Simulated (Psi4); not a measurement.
# CH2Br2 (SMILES BrCBr) at wB97X-V/def2-SVPD

What is the vertical ionisation energy of CH2Br2 at wB97X-V/def2-SVPD? 

Program for the calculation: Psi4 1.11.

**Experimental background.**

NIST CCCBDB quotes, for the gas: dipole moment 1.43 D.

The results are compared with them further down.

## Step 1: The molecule

The species is CH2Br2 (5 atoms), meant as a singlet with charge 0. SMILES: `BrCBr`. The shape is that of a PBE0-D4/def2-TZVP optimisation.

Bond lengths: Br1–C2 1.922 Å, C2–Br3 1.922 Å, C2–H4 1.084 Å, C2–H5 1.084 Å. Angles: Br1–C2–Br3 113.8°, Br1–C2–H4 107.8°, Br1–C2–H5 107.8°, Br3–C2–H4 107.8°, Br3–C2–H5 107.8°, H4–C2–H5 112.1°.

## Step 2: The energy at wB97X-V/def2-SVPD

calc.py

```python
import psi4

psi4.set_memory('2200 MB')
psi4.set_num_threads(1)
psi4.core.set_output_file('run.log', False)

molecule = psi4.geometry("""
Br
C 1 1.922175
Br 2 1.922092 1 113.76819
H 2 1.083829 3 107.77884 1 119.4386
H 2 1.083826 4 112.05163 3 -118.41518
units angstrom
symmetry c1
no_reorient
no_com
""")

options = {'basis': 'def2-SVPD', 'reference': 'rks', 'puream': True, 'e_convergence': 1e-09, 'd_convergence': 1e-08, 'scf_type': 'pk', 'dft_radial_points': 99, 'dft_spherical_points': 590}
psi4.set_options(options)

e, wfn = psi4.energy("wb97x-v", return_wfn=True)
print(f'wb97x-v energy: {e:.10f} Eh')
for k, v in sorted(psi4.core.scalar_variables().items()):
    print(f'{k:45s} {v:18.10f}')
```

On the command line:

```
$ python calc.py
```

run.log:

```text
[...]
  Running in c1 symmetry.
[...]
  Nuclear repulsion =  353.005302791344604
[...]
  Multiplicity = 1
[...]
  Nalpha       = 39
  Nbeta        = 39
[...]
    Number of basis functions: 118
[...]
   @RKS iter   1: -5185.99720541877196   -2.63259e+00   1.52372e-02 ADIIS/DIIS
[...]
   @RKS iter  11: -5186.48527857180125   -1.81899e-11   3.09550e-09 DIIS
[...]
    Orbital Energies [Eh]
    ---------------------
    Doubly Occupied:
       1A   -482.604759     2A   -482.604741     3A    -62.512049
       4A    -62.512034     5A    -56.334866     6A    -56.334852
       7A    -56.330843     8A    -56.330835     9A    -56.330741
      10A    -56.330733    11A    -10.401868    12A     -8.808754
      13A     -8.808739    14A     -6.643510    15A     -6.643502
      16A     -6.629363    17A     -6.629354    18A     -6.628982
      19A     -6.628974    20A     -2.764853    21A     -2.764841
      22A     -2.761032    23A     -2.761024    24A     -2.760735
      25A     -2.760726    26A     -2.749765    27A     -2.749764
      28A     -2.749756    29A     -2.749755    30A     -0.992596
      31A     -0.911515    32A     -0.780883    33A     -0.605743
      34A     -0.549183    35A     -0.523477    36A     -0.411530
[...]
  @RKS Final Energy: -5186.48527857180125
   => Energetics <=
    Nuclear Repulsion Energy =            353.0053027913446044
    One-Electron Energy =               -7919.7467159875932339
    Two-Electron Energy =                2527.1015083313131981
    DFT Exchange-Correlation Energy =    -147.1680266926239540
    Empirical Dispersion Energy =           0.0000000000000000
    VV10 Nonlocal Energy =                  0.3226529857582947
    Total Energy =                      -5186.4852785718012456
[...]
 Multipole Moments:
 ------------------------------------------------------------------------------------
     Multipole            Electronic (a.u.)      Nuclear  (a.u.)        Total (a.u.)
 ------------------------------------------------------------------------------------
 L = 1.  Multiply by 2.5417464519 to convert [e a0] to [Debye]
 Dipole X            :          0.0000058           -0.0000071           -0.0000012
 Dipole Y            :         -3.2764047            3.7637931            0.4873884
 Dipole Z            :         -2.1370385            2.4550715            0.3180331
 Magnitude           :                                                    0.5819729
[...]
```

Standard output:

```text
wb97x-v energy: -5186.4852785718 Eh
CURRENT ENERGY                                  -5186.4852785718
CURRENT REFERENCE ENERGY                        -5186.4852785718
DD SOLVATION ENERGY                                 0.0000000000
DFT FUNCTIONAL TOTAL ENERGY                     -5186.4852785718
DFT TOTAL ENERGY                                -5186.4852785718
DFT VV10 ENERGY                                     0.3226529858
DFT XC ENERGY                                    -147.1680266926
GRID ELECTRONS ALPHA                               39.0000001529
GRID ELECTRONS BETA                                39.0000001529
GRID ELECTRONS TOTAL                               78.0000003058
NUCLEAR REPULSION ENERGY                          353.0053027913
ONE-ELECTRON ENERGY                             -7919.7467159876
PCM POLARIZATION ENERGY                             0.0000000000
PE ENERGY                                           0.0000000000
SCF ITERATION ENERGY                            -5186.4852785718
SCF ITERATIONS                                     11.0000000000
SCF TOTAL ENERGY                                -5186.4852785718
TWO-ELECTRON ENERGY                              2527.1015083313
XC GRID RADIAL POINTS                              99.0000000000
XC GRID SPHERICAL POINTS                          590.0000000000
XC GRID TOTAL POINTS                           279712.0000000000
```

Wall time 41 s (1 thread of Intel Xeon 6975P-C (Granite Rapids), shared host); peak memory 0.87 GiB.

## Step 3: The doublet cation at the same level

job.json

```json
{
 "schema_name": "qcschema_input",
 "schema_version": 1,
 "molecule": {
  "schema_name": "qcschema_molecule",
  "schema_version": 2,
  "symbols": ["Br", "C", "Br", "H", "H"],
  "geometry": [-1.1005198, -1.65037341, 2.8351939, -0.19851573, 0.23445832, -0.13600359, 3.0490731, -0.65033035, -1.50106615, -0.14329793, 2.21725346, 0.37424136, -1.60673964, -0.15098912, -1.57238442],
  "molecular_charge": 1,
  "molecular_multiplicity": 2,
  "fix_symmetry": "c1"
 },
 "driver": "energy",
 "model": {
  "method": "wb97x-v",
  "basis": "def2-SVPD"
 },
 "keywords": {
  "reference": "uks",
  "puream": true,
  "e_convergence": 1e-09,
  "d_convergence": 1e-08,
  "scf_type": "pk",
  "dft_radial_points": 99,
  "dft_spherical_points": 590,
  "maxiter": 100
 }
}
```

On the command line:

```
$ psi4 --qcschema job.json -n 1 --memory 2200MB
```

stdout:

```text
[...]
  Running in c1 symmetry.
[...]
  Nuclear repulsion =  353.005280983519356
[...]
  Multiplicity = 2
[...]
  Nalpha       = 39
  Nbeta        = 38
[...]
    Number of basis functions: 118
[...]
   @UKS iter   1: -5185.64660774195545   -2.28199e+00   1.47786e-02 DIIS/ADIIS
[...]
   @UKS iter  19: -5186.08512832667748   -8.36735e-11   2.54481e-09 DIIS
[...]
   @S^2 Observed:                7.532324340E-01
[...]
    Orbital Energies [Eh]
    ---------------------
    Alpha Occupied:
       1A   -482.867336     2A   -482.867228     3A    -62.773306
       4A    -62.773201     5A    -56.595544     6A    -56.595441
       7A    -56.594730     8A    -56.594620     9A    -56.591141
      10A    -56.591037    11A    -10.637633    12A     -9.069984
      13A     -9.069878    14A     -6.902031    15A     -6.901934
      16A     -6.897055    17A     -6.896938    18A     -6.886714
      19A     -6.886614    20A     -3.025533    21A     -3.025428
      22A     -3.024821    23A     -3.024713    24A     -3.017275
      25A     -3.017180    26A     -3.012974    27A     -3.012863
      28A     -3.011441    29A     -3.011336    30A     -1.239951
      31A     -1.165538    32A     -1.023508    33A     -0.844673
      34A     -0.785917    35A     -0.762345    36A     -0.667273
[...]
  @UKS Final Energy: -5186.08512832667748
   => Energetics <=
    Nuclear Repulsion Energy =            353.0052809835193557
    One-Electron Energy =               -7899.9014304217935205
    Two-Electron Energy =                2507.4907441625241518
    DFT Exchange-Correlation Energy =    -147.0000248309563062
    Empirical Dispersion Energy =           0.0000000000000000
    VV10 Nonlocal Energy =                  0.3203017800283073
    Total Energy =                      -5186.0851283266774772
  UHF NO Occupations:
  HONO-2 :   37  A 1.9997750
  HONO-1 :   38  A 1.9991089
[...]
 Multipole Moments:
 ------------------------------------------------------------------------------------
     Multipole            Electronic (a.u.)      Nuclear  (a.u.)        Total (a.u.)
 ------------------------------------------------------------------------------------
 L = 1.  Multiply by 2.5417464519 to convert [e a0] to [Debye]
 Dipole X            :          2.1898861           -2.6558432           -0.4659571
 Dipole Y            :         -2.5867176            3.1358289            0.5491114
 Dipole Z            :          1.5006592           -1.8184034           -0.3177441
 Magnitude           :                                                    0.7871472
[...]
```

The result, in JSON:

```text
{
 "driver": "energy",
 "model": {
  "method": "wb97x-v",
  "basis": "def2-SVPD"
 },
 "success": true,
 "return_result": -5186.0851283266775,
 "properties": {
  "calcinfo_nbasis": 118,
  "calcinfo_nmo": 118,
  "calcinfo_nalpha": 39,
  "calcinfo_nbeta": 38,
  "calcinfo_natom": 5,
  "nuclear_repulsion_energy": 353.00528098351936,
  "return_energy": -5186.0851283266775,
  "scf_one_electron_energy": -7899.9014304217935,
  "scf_two_electron_energy": 2507.490744162524,
  "scf_vv10_energy": 0.3203017800283073,
  "scf_xc_energy": -147.0000248309563,
  "scf_dipole_moment": [-0.4659571118377448, 0.5491113571108333, -0.31774413683849545],
  "scf_total_energy": -5186.0851283266775,
  "scf_iterations": 19
 }
}
```

It took 78 s on 1 thread of Intel Xeon 6975P-C (Granite Rapids), shared host; peak memory 0.88 GiB.

## Step 4: Summary of results

Level: wB97X-V/def2-SVPD.

| quantity | value |
| --- | --- |
| singlet CH2Br2: total energy | -5186.48528 Eh |
| singlet CH2Br2: dipole moment | 1.48 D |
| singlet CH2Br2: HOMO energy | -10.57 eV |
| singlet CH2Br2: LUMO energy | 0.90 eV |
| singlet CH2Br2: HOMO–LUMO gap | 11.47 eV |
| doublet cation: total energy | -5186.08513 Eh |
| doublet cation: HOMO energy (highest over α and β) | -15.94 eV |
| doublet cation: LUMO energy (lowest over α and β) | -11.09 eV |
| doublet cation: ⟨S²⟩ | 0.753 |
| vertical ionisation energy (to the doublet cation) | 10.889 eV |

**Reading.** Removing an electron at fixed nuclei costs 10.89 eV (1051 kJ/mol). −ε(HOMO) before ionisation, 10.57 eV, is 0.32 eV below this ionisation energy. At wB97X-V/def2-SVPD: Experiment gives 1.43 D for the dipole moment (NIST CCCBDB), so the computed value is 0.05 D (3 %) too high.
